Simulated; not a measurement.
This script for the program's Python interface starts 4 runs on ScB2Ir3, space group P6/mmm. What input does the engine get in each?

`run_drho.py`
```python
# -*- coding: utf-8 -*-
import warnings

import dft as az
import numpy as np

VECTORS = np.array([
    [5.429669, 0.0, 0.0],
    [-2.714834, 4.702231, 0.0],
    [0.0, 0.0, 3.044006],
])
SITES = [
    ("Sc", (0.0, 0.0, 0.5)),
    ("B", (1 / 3, 2 / 3, 0.5)),
    ("B", (2 / 3, 1 / 3, 0.5)),
    ("Ir", (0.0, 0.5, 0.0)),
    ("Ir", (0.5, 0.0, 0.0)),
    ("Ir", (0.5, 0.5, 0.0)),
]


def on_lattice(cell):
    crystal = az.Crystal(lattice=az.Lattice.of(cell))
    for symbol, position in SITES:
        crystal = crystal.atom(symbol, position)
    return crystal

warnings.simplefilter("ignore", az.DeckWarning)

def solve(crystal):
    return (
        crystal.calculation()
        .functional("PBEsol")
        .occupations("cold")
        .basis(460, grid_basis="typed")
        .kpoints(5, 5, 8)
        .density()
        .run(threads=1)
    )


whole = solve(on_lattice(VECTORS))
difference = whole.density().channels[0].density_e_per_ang3.copy()
binding = whole.report["free_energy_ev"]
for element in ["Sc", "B", "Ir"]:
    part = az.Crystal(lattice=az.Lattice.of(VECTORS))
    for symbol, position in SITES:
        if symbol == element:
            part = part.atom(symbol, position)
    alone = solve(part)
    difference -= alone.density().channels[0].density_e_per_ang3
    binding -= alone.report["free_energy_ev"]
    print(f"{element} sublattice: {alone.report['n_electrons']:g} electrons, {alone.report['n_iterations']} iterations")

voxel = abs(np.linalg.det(VECTORS)) / difference.size
print(f"energy of the crystal less its unpolarised sublattices: {binding / len(SITES):.4f} eV/atom")
print(f"net charge of the difference {difference.sum() * voxel:.5f} e, charge rearranged {0.5 * np.abs(difference).sum() * voxel:.3f} e")
print(f"extremes {difference.min():.4f} and {difference.max():.4f} e/A^3")
for (symbol, position) in SITES:
    index = tuple(int(round(p * n)) % n for p, n in zip(position, difference.shape))
    print(f"  change of the pseudo-density at the grid point nearest {symbol}: {difference[index]:+.4f} e/A^3")
```

Run 1:
```yaml
crystal:
  lattice:
    - [5.429669, 0.0, 0.0]
    - [-2.714834, 4.702231, 0.0]
    - [0.0, 0.0, 3.044006]
  atoms:
    - { symbol: Sc, position: [0.0, 0.0, 0.5] }
    - { symbol: B, position: [0.3333333333333333, 0.6666666666666666, 0.5] }
    - { symbol: B, position: [0.6666666666666666, 0.3333333333333333, 0.5] }
    - { symbol: Ir, position: [0.0, 0.5, 0.0] }
    - { symbol: Ir, position: [0.5, 0.0, 0.0] }
    - { symbol: Ir, position: [0.5, 0.5, 0.0] }
basis:
  ecutwfc: 460.0
  fft_grid_basis: typed
kpoints:
  mp_grid:
    grid: [5, 5, 8]
hamiltonian:
  xc: pbesol
scf:
  occupations:
    method: cold
output:
  write_density: true
```

Run 2, against run 1:
```diff
-    - { symbol: B, position: [0.3333333333333333, 0.6666666666666666, 0.5] }
-    - { symbol: B, position: [0.6666666666666666, 0.3333333333333333, 0.5] }
-    - { symbol: Ir, position: [0.0, 0.5, 0.0] }
-    - { symbol: Ir, position: [0.5, 0.0, 0.0] }
-    - { symbol: Ir, position: [0.5, 0.5, 0.0] }
```

Run 3, against run 1:
```diff
-    - { symbol: Sc, position: [0.0, 0.0, 0.5] }
-    - { symbol: Ir, position: [0.0, 0.5, 0.0] }
-    - { symbol: Ir, position: [0.5, 0.0, 0.0] }
-    - { symbol: Ir, position: [0.5, 0.5, 0.0] }
```

Run 4, against run 1:
```diff
-    - { symbol: Sc, position: [0.0, 0.0, 0.5] }
-    - { symbol: B, position: [0.3333333333333333, 0.6666666666666666, 0.5] }
-    - { symbol: B, position: [0.6666666666666666, 0.3333333333333333, 0.5] }
```

```console
$ python run_drho.py
Sc sublattice: 11 electrons, 7 iterations
B sublattice: 6 electrons, 5 iterations
Ir sublattice: 51 electrons, 7 iterations
energy of the crystal less its unpolarised sublattices: -4.0284 eV/atom
net charge of the difference -0.00000 e, charge rearranged 1.092 e
extremes -0.1810 and 0.1699 e/A^3
  change of the pseudo-density at the grid point nearest Sc: -0.1176 e/A^3
  change of the pseudo-density at the grid point nearest B: -0.1262 e/A^3
  change of the pseudo-density at the grid point nearest B: -0.1262 e/A^3
  change of the pseudo-density at the grid point nearest Ir: -0.0710 e/A^3
  change of the pseudo-density at the grid point nearest Ir: -0.0710 e/A^3
  change of the pseudo-density at the grid point nearest Ir: -0.0710 e/A^3
```

What to keep in mind:
- The mesh is modest for a metal, so energies can be off by several to tens of meV an atom and pressures by half a GPa or more; differences at equal mesh fare better.
- Spin-orbit coupling, which matters for elements this heavy, is left out.
- Densities and potentials on the grid are those of the valence electrons, and inside the cores they hang on the potentials used.
- This cell is a computed structure, which may not be the phase found in nature.
- Charge moved counts every rearrangement, bonding and polarisation too, and is no transfer between atoms; the bare sublattices are artificial references. Values near the nuclei depend on the potentials.
- Wall time of the script: 10 s on 1 thread of Arm Neoverse V1, on a shared host, peak memory 0.45 GiB.
